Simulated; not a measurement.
# B2(F)4: single points with varied inputs

Aim: run B2(F)4 under a spread of inputs, and see what each costs and gives.

Method: the settings change from run to run; program: unnamed code, Gaussian basis.

### 1 The molecule

The structure was relaxed beforehand with r2SCAN-D4/def2-SVP.

6 atoms, charge 0, spin multiplicity 1.

Atoms are counted from 1 here; the program's logs count them from 0.

Bond lengths: B1–F2 1.323 Å, B1–F3 1.323 Å, B1–B4 1.719 Å, B4–F5 1.323 Å, B4–F6 1.323 Å. Angles: F2–B1–F3 116.6°, F2–B1–B4 121.7°, F3–B1–B4 121.7°, B1–B4–F5 121.6°, B1–B4–F6 121.8°, F5–B4–F6 116.6°.

### 2 RPA/6-31G

This run has charge +1, multiplicity 2.

The input, in.yaml:

```yaml
crystal:
  periodic: [false, false, false]
  atoms:
    - {symbol: B, position_ang: [-0.399887, -0.717736, -0.252821]}
    - {symbol: F, position_ang: [0.212046, -1.633231, -0.985429]}
    - {symbol: F, position_ang: [-1.659456, -0.960613, 0.069368]}
    - {symbol: B, position_ang: [0.400506, 0.717074, 0.253661]}
    - {symbol: F, position_ang: [0.391870, 1.813492, -0.486064]}
    - {symbol: F, position_ang: [1.054921, 0.781013, 1.401285]}
basis:
  gaussian: {orbitals: 6-31G}
total_charge: 1
magnetization: {spin_polarized: true, initial_magnetization: 1}
hamiltonian: {xc: {name: PBE0}}
correlation: {method: rpa}
scf: {omitted_lower_state_checks: [starts]}
```

Run with:

```
> dft run in.yaml --threads 4 --pin off --events-out ev --progress --plain --max-ram 3916MiB
```

The log of the run:

```text
Functional definition: PBE0
  name "PBE0"
  cite "Adamo & Barone, J. Chem. Phys. 110, 6158 (1999) doi:10.1063/1.478522"
  cite "Perdew, Burke & Ernzerhof, Phys. Rev. Lett. 77, 3865 (1996) doi:10.1103/PhysRevLett.77.3865"
  parent pbe
  parameter a = 0.25
  parameter kappa = 0.804
  parameter beta = 0.06672455060314922
  exchange = (1 - a)*pbe_x(kappa = kappa, mu = beta*pi^2/3) + a*exact_x
  correlation = pbe_c(beta = beta)
these checks for a lower state are left out or cut short: starts
552 factors; integrals over basis functions are off by at most 1.1e-4 eV
mean field evaluation 1: about -12188.3747 eV, gradient 5.3e1 eV
mean field evaluation 2: about -12188.4363 eV, gradient 5.3e1 eV
mean field evaluation 4: about -12197.6129 eV, gradient 2.8e0 eV
mean field evaluation 8: about -12197.6738 eV, gradient 1.7e-1 eV
mean field evaluation 16: about -12197.6741 eV, gradient 9.0e-5 eV
mean field -12197.67408274 eV, -448.2562546603 hartree, gradient 3.6e-6 eV, S^2 0.753451; 0 other end points of the search recorded, 0 dependent functions left out
6 core orbitals not correlated: weight in the atoms' cores, before any rotation towards them, 1.000 or more for the frozen orbitals, at most 0.000 for the correlated occupied ones
reference -12154.57980740 eV, -446.6725692517 hartree; 17, 16 occupied and 31, 32 virtual orbitals, 552 factors
Total energy: -12176.70871024 eV, -447.4857914318 hartree
Checks for a lower state left out: starts
```

It took 0.95 s on 4 threads of Arm Neoverse V1, shared host.

⟨S²⟩ 0.753.

### 3 B97M-V/STO-3G

Edit in.yaml of step 2 so:

```diff
@@ -10,7 +10,4 @@
 basis:
-  gaussian: {orbitals: 6-31G}
-total_charge: 1
-magnetization: {spin_polarized: true, initial_magnetization: 1}
-hamiltonian: {xc: {name: PBE0}}
-correlation: {method: rpa}
+  gaussian: {orbitals: STO-3G}
+hamiltonian: {xc: {name: B97M-V}}
 scf: {omitted_lower_state_checks: [starts]}
```

Launched as before.

The log of the run:

```text
Functional definition: B97M-V
  name "B97M-V"
  cite "Mardirossian & Head-Gordon, J. Chem. Phys. 142, 074111 (2015) doi:10.1063/1.4907719"
  cite "Becke, J. Chem. Phys. 107, 8554 (1997) doi:10.1063/1.475007"
  cite "Vydrov & Van Voorhis, J. Chem. Phys. 133, 244103 (2010) doi:10.1063/1.3521275"
  # Of w^i u^j: cxij and so on, Table III.
  parameter cx00 = 1.000
  parameter cx01 = 1.308
  parameter cx02 = 1.901
  parameter cx10 = 0.416
  parameter cx11 = 3.070
  parameter css00 = 1.000
  parameter css02 = -1.855
  parameter css10 = -5.668
  parameter css32 = -20.497
  parameter css42 = -20.364
  parameter cos00 = 1.000
  parameter cos01 = 1.573
  parameter cos03 = -6.298
  parameter cos10 = 2.535
  parameter cos32 = -6.427
  parameter b = 6.0
  parameter c = 0.01
  gx(w, u) = cx00 + cx01*u + cx02*u^2 + (cx10 + cx11*u)*w
  gss(w, u) = css00 + css02*u^2 + css10*w + (css32*w^3 + css42*w^4)*u^2
  gos(w, u) = cos00 + cos01*u + cos03*u^3 + cos10*w + cos32*w^3*u^2
  exchange = spin_sum(e_x_unif_s*gx(b97_w, b97_u_x))
  correlation = spin_sum(e_c_pw_mod_same_spin*gss(b97_w, b97_u_same))
      + integral(e_c_pw_mod_opposite_spin*gos(b97_w_opposite, b97_u_opposite)) + vv10(b, c)
these checks for a lower state are left out or cut short: starts
426 factors; integrals over basis functions are off by at most 1.0e-4 eV
mean field evaluation 1: about -12052.2179 eV, gradient 1.4e1 eV
mean field evaluation 2: about -12051.6680 eV, gradient 2.0e1 eV
mean field evaluation 4: about -12052.8064 eV, gradient 2.0e-1 eV
mean field evaluation 8: about -12052.7303 eV, gradient 3.6e-4 eV
mean field -12052.73026412 eV, -442.9296675725 hartree, gradient 1.3e-5 eV, S^2 0.000000; 0 other end points of the search recorded, 0 dependent functions left out
reference -12052.73028316 eV, -442.9296682723 hartree; 23, 23 occupied and 7, 7 virtual orbitals, 426 factors
Total energy: -12052.73028316 eV, -442.9296682723 hartree
Checks for a lower state left out: starts
```

It took 1.2 s on 4 threads of Arm Neoverse V1, shared host.

### 4 SVWN5/def2-SVPD

Edit in.yaml of step 3 so:

```diff
@@ -10,4 +10,5 @@
 basis:
-  gaussian: {orbitals: STO-3G}
-hamiltonian: {xc: {name: B97M-V}}
+  gaussian: {orbitals: def2-SVPD}
+hamiltonian: {xc: {name: SVWN5}}
 scf: {omitted_lower_state_checks: [starts]}
+output: {forces: true}
```

Same command.

The log of the run:

```text
Functional definition: SVWN5
  name "SVWN5"
  cite "Dirac, Proc. Camb. Phil. Soc. 26, 376 (1930) doi:10.1017/S0305004100016108"
  cite "Slater, Phys. Rev. 81, 385 (1951) doi:10.1103/PhysRev.81.385"
  cite "Vosko, Wilk & Nusair, Can. J. Phys. 58, 1200 (1980) doi:10.1139/p80-159"
  exchange = slater_x
  correlation = vwn5_c
these checks for a lower state are left out or cut short: starts
1058 factors; their error is unknown
mean field evaluation 1: about -12130.9949 eV, gradient 4.7e1 eV
mean field evaluation 2: about -12122.6233 eV, gradient 9.1e1 eV
mean field evaluation 4: about -12134.3069 eV, gradient 8.2e-1 eV
mean field evaluation 8: about -12134.2698 eV, gradient 7.7e-2 eV
mean field -12134.26976416 eV, -445.9261889293 hartree, gradient 6.7e-5 eV, S^2 0.000000; 0 other end points of the search recorded, 0 dependent functions left out
the calculation of the forces begins
reference -12134.26981035 eV, -445.9261906269 hartree; 23, 23 occupied and 109, 109 virtual orbitals, 1058 factors
Total energy: -12134.26981035 eV, -445.9261906269 hartree
Atom 0 at    -0.399887    -0.717736    -0.252821 Å, force     0.002626     0.005179     0.001308 eV/Å
Atom 1 at     0.212046    -1.633231    -0.985429 Å, force    -0.099643     0.112549     0.100115 eV/Å
Atom 2 at    -1.659456    -0.960613     0.069368 Å, force     0.170977     0.014007    -0.053155 eV/Å
Atom 3 at     0.400506     0.717074     0.253661 Å, force    -0.002230    -0.003648    -0.001198 eV/Å
Atom 4 at     0.391870     1.813492    -0.486064 Å, force     0.013652    -0.137420     0.114980 eV/Å
Atom 5 at     1.054921     0.781013     1.401285 Å, force    -0.085383     0.009334    -0.162051 eV/Å
Dipole moment:     0.000297    -0.000358     0.000412 e Å
Checks for a lower state left out: starts
```

Wall time 0.65 s (4 threads of Arm Neoverse V1, shared host).

Largest force 0.183 eV/Å, dipole 0.00 D.

### 5 B97/ANO-RCC-VTZP

Options: atoms shaken by 0.15 Å, the search for lower states set to off.

The input, in.yaml:

```yaml
crystal:
  periodic: [false, false, false]
  atoms:
    - {symbol: B, position_ang: [-0.442618, -0.684251, -0.127945]}
    - {symbol: F, position_ang: [0.270751, -1.692524, -0.988222]}
    - {symbol: F, position_ang: [-1.672992, -0.912699, -0.051220]}
    - {symbol: B, position_ang: [0.334404, 0.608137, 0.240496]}
    - {symbol: F, position_ang: [0.043533, 2.039440, -0.349021]}
    - {symbol: F, position_ang: [1.106358, 0.489947, 1.392512]}
basis:
  gaussian: {orbitals: ANO-RCC-VTZP}
hamiltonian: {xc: {name: B97}}
scf: {lower_state_search: off}
```

The command is unchanged.

The log of the run:

```text
Functional definition: B97
  name "B97"
  cite "Becke, J. Chem. Phys. 107, 8554 (1997) doi:10.1063/1.475007"
  parameter cx = 0.1943
  parameter cx0 = 0.8094
  parameter cx1 = 0.5073
  parameter cx2 = 0.7481
  parameter css0 = 0.1737
  parameter css1 = 2.3487
  parameter css2 = -2.4868
  parameter cos0 = 0.9454
  parameter cos1 = 0.7471
  parameter cos2 = -4.5961
  exchange = spin_sum(e_x_unif_s*poly(b97_u_x, cx0, cx1, cx2)) + cx*exact_x
  correlation = spin_sum(e_c_pw_same_spin*poly(b97_u_same, css0, css1, css2))
      + integral(e_c_pw_opposite_spin*poly(b97_u_opposite, cos0, cos1, cos2))
these checks for a lower state are left out or cut short: stability, starts, cluster_reference, orbital_swaps, neighbouring_geometries, increment
1396 factors; their error is unknown
mean field evaluation 1: about -12232.0644 eV, gradient 5.3e1 eV
mean field evaluation 2: about -12221.4887 eV, gradient 1.0e2 eV
mean field evaluation 4: about -12235.8815 eV, gradient 4.7e0 eV
mean field evaluation 8: about -12235.9491 eV, gradient 1.8e-1 eV
mean field evaluation 16: about -12235.9492 eV, gradient 2.2e-6 eV
mean field -12235.94917426 eV, -449.6628383299 hartree, gradient 2.2e-6 eV, S^2 0.000000; 0 other end points of the search recorded, 0 dependent functions left out
reference -12235.94921616 eV, -449.6628398697 hartree; 23, 23 occupied and 157, 157 virtual orbitals, 1396 factors
Total energy: -12235.94921616 eV, -449.6628398697 hartree
Relativity: scalar
Checks for a lower state left out: stability, starts, cluster_reference, orbital_swaps, neighbouring_geometries, increment
```

Run time: 2.9 s. Hardware: 4 threads of Arm Neoverse V1, shared host.

### 6 All runs side by side

| level | charge | multiplicity | geometry | functions | energy (eV) | time |
| --- | --- | --- | --- | --- | --- | --- |
| RPA/6-31G | 1 | 2 | relaxed | 54 | -12176.709 | 0.95 s |
| B97M-V/STO-3G | 0 | 1 | relaxed | 30 | -12052.730 | 1.2 s |
| SVWN5/def2-SVPD | 0 | 1 | relaxed | 132 | -12134.270 | 0.65 s |
| B97/ANO-RCC-VTZP | 0 | 1 | shaken | 180 | -12235.949 | 2.9 s |

### 7 What came out

| quantity | value |
| --- | --- |
| runs | 4 |
| quickest | SVWN5/def2-SVPD, 0.65 s |
| slowest | B97/ANO-RCC-VTZP, 2.9 s |
| spread of total energies, same state and geometry | 81.5 eV |

What this shows: B97/ANO-RCC-VTZP took 4 times as long as SVWN5/def2-SVPD. The jobs differ in tasks and options as well as level. Total energies at one charge and spin differ by 82 eV between levels, so only differences within one level mean anything. At the r2SCAN-D4/def2-SVP geometry and in the same state, the sound runs without point charges leave forces up to 0.18 eV/Å (SVWN5/def2-SVPD).
